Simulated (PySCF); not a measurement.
# HBr (SMILES Br) at M06-2X/cc-pVTZ

What is the vertical singlet–triplet gap of HBr at M06-2X/cc-pVTZ? 

Program for the calculation: PySCF 2.14.0.

4 further runs of the same task are left out: 4 set aside as unsound or not needed. Runs told in other sessions of the task aren't counted.

**1. The system as given**

HBr: 2 atoms, total charge 0, spin state singlet. As SMILES, `Br`. Geometry: relaxed at GFN2-xTB.

Bond lengths: Br1–H2 1.401 Å.

**2. A single-point energy at M06-2X/cc-pVTZ**

mol.xyz reads:

```xyz
2

Br    -0.594900     0.214950    -0.300840
H      0.594900    -0.214950     0.300840
```

calc.py reads:

```python
from pyscf import gto, dft

molecule = gto.M(
    atom='mol.xyz',
    spin=0,
    verbose=4,
    max_memory=1860,
    basis='cc-pvtz',
)

mf = dft.RKS(molecule)
mf.xc = 'm06-2x'
mf.grids.level = 5
mf.conv_tol = 1e-10
mf.kernel()
if not mf.converged:
    mf = mf.newton().run(mf.mo_coeff, mf.mo_occ)

e_tot = mf.e_tot
print('E(%s) = %.9f' % ('M06-2X', e_tot))
```

The run is started by

```
$ OMP_NUM_THREADS=1 python calc.py
```

Output:

```text
PySCF version 2.14.0

[INPUT] num. atoms = 2
[INPUT] num. electrons = 36
[INPUT] charge = 0
[INPUT] spin (= nelec alpha-beta = 2S) = 0
[INPUT] symmetry False subgroup None
[INPUT] Mole.unit = angstrom
[INPUT] Symbol           X                Y                Z      unit          X                Y                Z       unit  Magmom
[INPUT]  1 Br    -0.594900000000   0.214950000000  -0.300840000000 AA   -1.124198071504   0.406196630475  -0.568505207314 Bohr   0.0
[INPUT]  2 H      0.594900000000  -0.214950000000   0.300840000000 AA    1.124198071504  -0.406196630475   0.568505207314 Bohr   0.0

nuclear repulsion = 13.2211464727622
number of shells = 16
number of NR pGTOs = 127
number of NR cGTOs = 57
basis = cc-pvtz
ecp = {}

******** <class 'pyscf.dft.rks.RKS'> ********
method = RKS
initial guess = minao
damping factor = 0
level_shift factor = 0
DIIS = <class 'pyscf.scf.diis.CDIIS'>
diis_start_cycle = 1
diis_space = 8
diis_damp = 0
SCF conv_tol = 1e-10
SCF conv_tol_grad = None
SCF max_cycles = 50
direct_scf = True
direct_scf_tol = 1e-13
XC library pyscf.dft.libxc version 7.0.0
    S. Lehtola, C. Steigemann, M. J.T. Oliveira, and M. A.L. Marques.,  SoftwareX 7, 1–5 (2018)
XC functionals = m06-2x
    Y. Zhao and D. G. Truhlar.,  Theor. Chem. Acc. 120, 215 (2008)
    Y. Zhao and D. G. Truhlar.,  Theor. Chem. Acc. 120, 215 (2008)
radial grids:
    Treutler-Ahlrichs [JCP 102, 346 (1995); DOI:10.1063/1.469408] (M4) radial grids

becke partition: Becke, JCP 88, 2547 (1988); DOI:10.1063/1.454033
pruning grids: <function nwchem_prune>
grids dens level: 5
symmetrized grids: False
atomic radii adjust function: <function treutler_atomic_radii_adjust>
small_rho_cutoff = 0
Set gradient conv threshold to 1e-05
Initial guess from minao.
tot grids = 68280
init E= -2573.75236336923
  HOMO = -0.363886913014751  LUMO = 0.00380189706284551  gap/eV = 10.00532
cycle= 1 E= -2574.827998345  delta_E= -1.08  |g|= 0.177  |ddm|= 1.11
  HOMO = -0.359799769620101  LUMO = 0.0154404960589849  gap/eV = 10.21081
cycle= 2 E= -2574.83524481044  delta_E= -0.00725  |g|= 0.103  |ddm|= 0.25
  HOMO = -0.368694565166491  LUMO = 0.0276485868745455  gap/eV = 10.78505
cycle= 3 E= -2574.8385303457  delta_E= -0.00329  |g|= 0.0195  |ddm|= 0.091
  HOMO = -0.368094506412402  LUMO = 0.0287618498235895  gap/eV = 10.79901
cycle= 4 E= -2574.83860499901  delta_E= -7.47e-05  |g|= 0.00373  |ddm|= 0.0151
  HOMO = -0.368477321940596  LUMO = 0.0291812402243181  gap/eV = 10.82084
cycle= 5 E= -2574.83860742843  delta_E= -2.43e-06  |g|= 0.000885  |ddm|= 0.00287
  HOMO = -0.368240047336936  LUMO = 0.0292547587711089  gap/eV = 10.81638
cycle= 6 E= -2574.83860757177  delta_E= -1.43e-07  |g|= 0.000164  |ddm|= 0.000787
  HOMO = -0.36828656353298  LUMO = 0.0292318066189798  gap/eV = 10.81703
cycle= 7 E= -2574.83860757697  delta_E= -5.2e-09  |g|= 1.12e-05  |ddm|= 0.000127
  HOMO = -0.368282768979532  LUMO = 0.0292342992433872  gap/eV = 10.81699
cycle= 8 E= -2574.83860757701  delta_E= -4e-11  |g|= 1.09e-06  |ddm|= 1.64e-05
  HOMO = -0.368283066849698  LUMO = 0.0292342305567335  gap/eV = 10.81700
Extra cycle  E= -2574.83860757702  delta_E= -1.09e-11  |g|= 5.34e-07  |ddm|= 1.51e-06
converged SCF energy = -2574.83860757702
E(M06-2X) = -2574.838607577
```

Wall time 2.1 s (1 thread of AMD EPYC 9R45 (Zen 5), shared host); peak memory 0.3 GiB.

**3. The triplet, same level**

calc.py reads:

```python
from pyscf import gto, dft

mol = gto.M(
    atom=[
    ('Br', (-0.594900, 0.214950, -0.300840)),
    ('H', (0.594900, -0.214950, 0.300840)),
],
    charge=0,
    spin=2,
    basis='cc-pvtz',
    max_memory=1860,
    verbose=4,
)

mf = dft.UKS(mol, xc='m06-2x')
mf.grids.level = 5
mf.conv_tol = 1e-10
mf.kernel()
if not mf.converged:
    mf = mf.newton().run(mf.mo_coeff, mf.mo_occ)

e_tot = mf.e_tot
print('E = %.10f Eh' % e_tot)
```

The run is started by

```
$ OMP_NUM_THREADS=1 python calc.py
```

Output:

```text
PySCF version 2.14.0

[INPUT] num. atoms = 2
[INPUT] num. electrons = 36
[INPUT] charge = 0
[INPUT] spin (= nelec alpha-beta = 2S) = 2
[INPUT] symmetry False subgroup None
[INPUT] Mole.unit = angstrom
[INPUT] Symbol           X                Y                Z      unit          X                Y                Z       unit  Magmom
[INPUT]  1 Br    -0.594900000000   0.214950000000  -0.300840000000 AA   -1.124198071504   0.406196630475  -0.568505207314 Bohr   0.0
[INPUT]  2 H      0.594900000000  -0.214950000000   0.300840000000 AA    1.124198071504  -0.406196630475   0.568505207314 Bohr   0.0

nuclear repulsion = 13.2211464727622
number of shells = 16
number of NR pGTOs = 127
number of NR cGTOs = 57
basis = cc-pvtz
ecp = {}

******** <class 'pyscf.dft.uks.UKS'> ********
method = UKS
initial guess = minao
damping factor = 0
level_shift factor = 0
DIIS = <class 'pyscf.scf.diis.CDIIS'>
diis_start_cycle = 1
diis_space = 8
diis_damp = 0
SCF conv_tol = 1e-10
SCF conv_tol_grad = None
SCF max_cycles = 50
direct_scf = True
direct_scf_tol = 1e-13
number electrons alpha = 19  beta = 17
XC library pyscf.dft.libxc version 7.0.0
    S. Lehtola, C. Steigemann, M. J.T. Oliveira, and M. A.L. Marques.,  SoftwareX 7, 1–5 (2018)
XC functionals = m06-2x
    Y. Zhao and D. G. Truhlar.,  Theor. Chem. Acc. 120, 215 (2008)
    Y. Zhao and D. G. Truhlar.,  Theor. Chem. Acc. 120, 215 (2008)
radial grids:
    Treutler-Ahlrichs [JCP 102, 346 (1995); DOI:10.1063/1.469408] (M4) radial grids

becke partition: Becke, JCP 88, 2547 (1988); DOI:10.1063/1.454033
pruning grids: <function nwchem_prune>
grids dens level: 5
symmetrized grids: False
atomic radii adjust function: <function treutler_atomic_radii_adjust>
small_rho_cutoff = 0
Set gradient conv threshold to 1e-05
tot grids = 68280
init E= -2573.75236336923
[... the frontier-level lines of each cycle are left out ...]



cycle= 1 E= -2574.58219952961  delta_E= -0.83  |g|= 0.175  |ddm|= 3.76


cycle= 2 E= -2574.59465267326  delta_E= -0.0125  |g|= 0.114  |ddm|= 0.94


cycle= 3 E= -2574.59786125892  delta_E= -0.00321  |g|= 0.0106  |ddm|= 0.141


cycle= 4 E= -2574.59795764145  delta_E= -9.64e-05  |g|= 0.00262  |ddm|= 0.0385


cycle= 5 E= -2574.59796635327  delta_E= -8.71e-06  |g|= 0.000616  |ddm|= 0.0185


cycle= 6 E= -2574.59796698527  delta_E= -6.32e-07  |g|= 0.000239  |ddm|= 0.00469


cycle= 7 E= -2574.59796706112  delta_E= -7.59e-08  |g|= 7.13e-05  |ddm|= 0.00183


cycle= 8 E= -2574.59796707088  delta_E= -9.75e-09  |g|= 1.12e-05  |ddm|= 0.000728


cycle= 9 E= -2574.5979670711  delta_E= -2.24e-10  |g|= 2.04e-06  |ddm|= 0.000102


cycle= 10 E= -2574.59796707112  delta_E= -2.46e-11  |g|= 7.05e-07  |ddm|= 1.67e-05


Extra cycle  E= -2574.59796707111  delta_E= 1.36e-11  |g|= 5.79e-07  |ddm|= 4.05e-06
converged SCF energy = -2574.59796707111  <S^2> = 2.0043898  2S+1 = 3.0029251
E = -2574.5979670711 Eh
```

It took 3.9 s on 1 thread of AMD EPYC 9R45 (Zen 5), shared host; peak memory 0.32 GiB.

**4. Outcome**

Level: M06-2X/cc-pVTZ.

| quantity | value |
| --- | --- |
| singlet: total energy | -2574.83861 Eh |
| singlet: dipole moment | 0.95 D |
| singlet: HOMO energy | -10.02 eV |
| singlet: LUMO energy | 0.80 eV |
| singlet: HOMO–LUMO gap | 10.82 eV |
| triplet: total energy | -2574.59797 Eh |
| triplet: dipole moment | 1.41 D |
| triplet: HOMO energy (highest over α and β) | -3.53 eV |
| triplet: ⟨S²⟩ | 2.004 |
| vertical energy of the triplet above the singlet | 6.548 eV |

In words: At this shape the triplet lies 6.55 eV (151 kcal/mol) above the singlet.
